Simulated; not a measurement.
# ScBPt3: a listed cell, distorted in several ways, part 2 of 2

Aim: see how energy, forces, stress and gap of ScBPt3 answer to moves of single atoms, further strains and shifts, distortions that keep the symmetry, other functionals. Nothing is relaxed unless a step says so.

DFT PBE, scalar-relativistic, plane waves, PAW. Earlier steps stand in the parts before.

### 7 A change within a subgroup

The change: strain xx, yy, zz, yz, xz, xy = +4.1, +4.1, +3.8, -0.4, -0.4, +1.0 %; atoms moved by 0.15 Å root mean square, at most 0.22 Å.

File input.yaml:

```yaml
crystal:
  lattice:
    - [4.4372453685, 0.04262156, -0.0157273556]
    - [0.04262156, 4.4372453685, -0.0157273556]
    - [-0.0157273556, -0.0157273556, 4.4243736574]
  atoms:
    - { symbol: Sc, position: [0.0055619335, -0.0055619335, 0.0] }
    - { symbol: B, position: [0.4982145831, 0.5017854169, 0.5] }
    - { symbol: Pt, position: [-0.0110795398, 0.4742788185, 0.5440313709] }
    - { symbol: Pt, position: [0.4815818417, 0.5184181583, 0.0] }
    - { symbol: Pt, position: [0.5257211815, 0.0110795398, 0.4559686291] }
basis:
  ecutwfc: 420
kpoints:
  mp_grid: { grid: [8, 8, 8] }
hamiltonian:
  xc: pbe
scf:
  occupations: { method: gaussian, width: 0.1 }
output:
  forces: true
  stress: true
  eigenvalues: true
```

Started as:

```console
dft run input.yaml --threads 1 --pin off --max-ram 1331MiB --backend cpu --events-out ev --progress --plain --runs-dir out
```

The program printed (excerpt; [...] marks lines left out):

```text
Warning: RAYON_NUM_THREADS=1 ignored (pool sized by the plan → 1); use --threads N
[...]
Pseudopotentials: kind: paw
Pseudopotential: Sc, paw, valence charge 11, recommended cutoff 420 eV (normal), Sc.paw
Pseudopotential: B, paw, valence charge 3, recommended cutoff 420 eV (normal), B.paw
Pseudopotential: Pt, paw, valence charge 18, recommended cutoff 420 eV (normal), Pt.paw
Functional definition: PBE
[...]
Crystal: 5 atoms, lattice volume = 87.102 Å³
Basis set: ecut = 420 eV, 1743 PW (Γ), exchange–correlation on 60×60×60 points (8 copies of the dense FFT grid, shifted against one another)
Bands: 41, of which v1, the nominal top of the filled ones, is band 34 counted from 1 (33 counted from 0)
Symmetry: 2 space group operations
Space group: C2 (ITA 5), of the structure as read, at distance tolerance 4.4e-5 Å
k-points: 150 of 512 (time reversal used)
[...]
SCF iter   1: F=—  HF=-39863.501584 eV  |F-HF|=—  |Δ(HF+E_count)|=         —  Δρ=4.39e-3  dr2=1.34e-2  ethr=1.77e-3  ⟨swp⟩=4.4  Hψ=18789  notcnv=0
[...]
SCF iter   6: F=-39863.503203 eV  HF=-39863.503203 eV  |F-HF|=2.08e-8  |Δ(HF+E_count)|=   1.44e-8  Δρ=8.38e-6  dr2=7.91e-8  ethr=1.47e-10  ⟨swp⟩=6.1  Hψ=23298  notcnv=0
[...]
SCF converged after 6 iterations
Free energy (F): -39863.503203 eV
[...]
E sigma→0 (E₀):  -39863.496930 eV
Entropy (-TS):   -0.012547 eV (-2.509 meV/atom)
Fermi energy:    15.223038 eV
[...]
--- Forces (eV/Å), atoms counted from 1 ---
  atom   1  Sc    -0.01580243     0.01580243    -0.00000000
  atom   2  B     -0.31928035     0.31928035    -0.00000000
  atom   3  Pt     0.29505301    -0.27749805     0.32999732
  atom   4  Pt    -0.23747665     0.23747665     0.00000000
  atom   5  Pt     0.27749805    -0.29505301    -0.32999732
[...]
--- Stress (GPa, compression-positive) ---
      -16.624354       0.162089      -0.555037
        0.162089     -16.624354      -0.555037
       -0.555036      -0.555036     -15.417060
  P = ⅓ Tr σ = -16.2219 GPa (-162.219 kbar)
--- Band table (eV; the first three rows and the last of 150) ---
[...]
```

It took 60 s on 1 thread of an x86-64 CPU, shared host; peak memory 0.63 GiB.

### 8 A change within the space group

Against the listed cell: strain xx, yy, zz, yz, xz, xy = +3.4, +3.4, +3.4, +0.0, +0.0, +0.0 %.

File input.yaml:

```yaml
crystal:
  lattice:
    - [4.4060463866, 0.0, 0.0]
    - [0.0, 4.4060463866, 0.0]
    - [0.0, 0.0, 4.4060463866]
  atoms:
    - { symbol: Sc, position: [0.0, 0.0, 0.0] }
    - { symbol: B, position: [0.5, 0.5, 0.5] }
    - { symbol: Pt, position: [0.0, 0.5, 0.5] }
    - { symbol: Pt, position: [0.5, 0.5, 0.0] }
    - { symbol: Pt, position: [0.5, 0.0, 0.5] }
basis:
  ecutwfc: 420
kpoints:
  mp_grid: { grid: [8, 8, 8] }
hamiltonian:
  xc: pbe
scf:
  occupations: { method: gaussian, width: 0.1 }
output:
  forces: true
  stress: true
  eigenvalues: true
```

Started as:

```console
dft run input.yaml --threads 1 --pin off --max-ram 1331MiB --backend cpu --events-out ev --progress --plain --runs-dir out
```

The program printed (excerpt; [...] marks lines left out):

```text
Warning: RAYON_NUM_THREADS=1 ignored (pool sized by the plan → 1); use --threads N
[...]
[... 5 set-up lines as earlier in the session ...]
[...]
Crystal: 5 atoms, lattice volume = 85.536 Å³
Basis set: ecut = 420 eV, 1743 PW (Γ), exchange–correlation on 60×60×60 points (8 copies of the dense FFT grid, shifted against one another)
Bands: 41, of which v1, the nominal top of the filled ones, is band 34 counted from 1 (33 counted from 0)
[... 1 set-up line as earlier in the session ...]
Space group: Pm-3m (ITA 221), of the structure as read, at distance tolerance 4.4e-5 Å
k-points: 35 of 512
[...]
SCF iter   1: F=—  HF=-39863.530799 eV  |F-HF|=—  |Δ(HF+E_count)|=         —  Δρ=3.92e-3  dr2=1.77e-2  ethr=1.77e-3  ⟨swp⟩=4.8  Hψ=4499  notcnv=0
[...]
SCF iter   6: F=-39863.530118 eV  HF=-39863.530118 eV  |F-HF|=1.02e-8  |Δ(HF+E_count)|=   2.98e-8  Δρ=6.97e-6  dr2=4.88e-8  ethr=1.47e-10  ⟨swp⟩=6.0  Hψ=5483  notcnv=0
[...]
SCF converged after 6 iterations
Free energy (F): -39863.530118 eV
[...]
E sigma→0 (E₀):  -39863.523958 eV
Entropy (-TS):   -0.012319 eV (-2.464 meV/atom)
Fermi energy:    15.698771 eV
[...]
--- Forces (eV/Å), atoms counted from 1 ---
  atom   1  Sc    -0.00000000     0.00000000     0.00000000
  atom   2  B      0.00000000     0.00000000    -0.00000000
  atom   3  Pt     0.00000000     0.00000000     0.00000000
  atom   4  Pt     0.00000000    -0.00000000     0.00000000
  atom   5  Pt     0.00000000    -0.00000000    -0.00000000
[...]
--- Stress (GPa, compression-positive) ---
      -15.220322      -0.000000       0.000000
        0.000000     -15.220322       0.000000
        0.000000       0.000000     -15.220322
  P = ⅓ Tr σ = -15.2203 GPa (-152.203 kbar)
--- Band table (eV; the first three rows and the last of 35) ---
[...]
```

Run time: 10 s. Hardware: 1 thread of an x86-64 CPU, shared host; peak memory 0.43 GiB.

### 9 Variant: mp_grid.shift [0.5, 0.5, 0.5], mixing.algorithm msr1, mixing.beta 0.9

input.yaml: that of step 8 with these lines changed.

```diff
@@ -14,3 +14,3 @@
 kpoints:
-  mp_grid: { grid: [8, 8, 8] }
+  mp_grid: { grid: [8, 8, 8], shift: [0.5, 0.5, 0.5] }
 hamiltonian:
@@ -19,5 +19,6 @@
   occupations: { method: gaussian, width: 0.1 }
+  mixing: { algorithm: msr1, beta: 0.9 }
 output:
   forces: true
+  eigenvalues: true
   stress: true
-  eigenvalues: true
```

Started as:

```console
dft run input.yaml --threads 1 --pin off --max-ram 1331MiB --backend cpu --events-out ev --progress --plain --runs-dir out
```

The program printed (excerpt; [...] marks lines left out):

```text
Warning: RAYON_NUM_THREADS=1 ignored (pool sized by the plan → 1); use --threads N
[...]
[... 5 set-up lines as earlier in the session ...]
[...]
Crystal: 5 atoms, lattice volume = 85.536 Å³
Basis set: ecut = 420 eV, 1743 PW (Γ), exchange–correlation on 60×60×60 points (8 copies of the dense FFT grid, shifted against one another)
Bands: 41, of which v1, the nominal top of the filled ones, is band 34 counted from 1 (33 counted from 0)
[... 2 set-up lines as earlier in the session ...]
k-points: 20 of 512
[...]
SCF iter   1: F=—  HF=-39863.522056 eV  |F-HF|=—  |Δ(HF+E_count)|=         —  Δρ=3.84e-3  dr2=1.38e-2  ethr=1.77e-3  ⟨swp⟩=4.8  Hψ=2541  notcnv=0
[...]
SCF iter   7: F=-39863.522199 eV  HF=-39863.522199 eV  |F-HF|=5.64e-9  |Δ(HF+E_count)|=   6.11e-9  Δρ=3.78e-6  dr2=1.57e-8  ethr=1.47e-10  ⟨swp⟩=7.1  Hψ=2937  notcnv=0
[...]
SCF converged after 7 iterations
Free energy (F): -39863.522199 eV
[...]
E sigma→0 (E₀):  -39863.513703 eV
Entropy (-TS):   -0.016992 eV (-3.398 meV/atom)
Fermi energy:    15.648021 eV
[...]
--- Forces (eV/Å), atoms counted from 1 ---
  atom   1  Sc    -0.00000000     0.00000000    -0.00000000
  atom   2  B      0.00000000    -0.00000000    -0.00000000
  atom   3  Pt     0.00000000    -0.00000000    -0.00000000
  atom   4  Pt     0.00000000    -0.00000000     0.00000000
  atom   5  Pt     0.00000000    -0.00000000     0.00000000
[...]
--- Stress (GPa, compression-positive) ---
      -15.246007      -0.000000      -0.000000
       -0.000000     -15.246007      -0.000000
        0.000000       0.000000     -15.246007
  P = ⅓ Tr σ = -15.2460 GPa (-152.460 kbar)
--- Band table (eV; the first three rows and the last of 20) ---
[...]
```

It took 6.7 s on 1 thread of an x86-64 CPU, shared host; peak memory 0.4 GiB.

| run | ending | energy change | pressure (GPa) | gap (eV) | force (eV/Å) | cycles | time |
| --- | --- | --- | --- | --- | --- | --- | --- |
| step 8 | converged | 0 | -15.2 | 0.00 | 0.00 | 6 | 10 s |
| variant | converged | +1.6 meV/atom | -15.2 | 0.00 | 0.00 | 7 | 6.7 s |

Changing the k-point mesh and mixing moves the energy by +1.6 meV/atom. The energy is not variational in the mesh, so the sign tells nothing. Of the settings changed, the mesh is the one that moves energies this far. Cost: 7 SCF cycles against 6, 6.7 s against 10 s.

### 10 Summary of results

This closing draws on all 2 parts.

```
step                                             case  energy (meV/atom)  pressure (GPa)  largest force (eV/Å)  gap on the mesh (eV)
   2  another functional, on a distorted cell: PBEsol                n/a            -7.7                  0.00                  0.00
   3                                   one atom moved               +0.0            -0.8                  0.60                  0.00
   4             a distortion that keeps the symmetry               -2.9             0.2                  0.00                  0.00
   7                       a change within a subgroup              +92.3           -16.2                  0.52                  0.00
   8                  a change within the space group              +86.9           -15.2                  0.00                  0.00
```

Energies are counted from step 3, with the smearing taken to zero. Other atoms or functionals have another zero of energy (n/a). A gap of 0.00 means none on the mesh at this level.

Among the distorted cells of the listed formula and level the largest force, 0.60 eV/Å, acts on Pt4 in step 3. The pressure is 0.2 GPa in the smallest cell and -16.2 GPa in the largest; between them shape and moved atoms count too. The distorted cells of the listed formula and level show no gap on the mesh. The runs treat Pt without spin-orbit coupling.
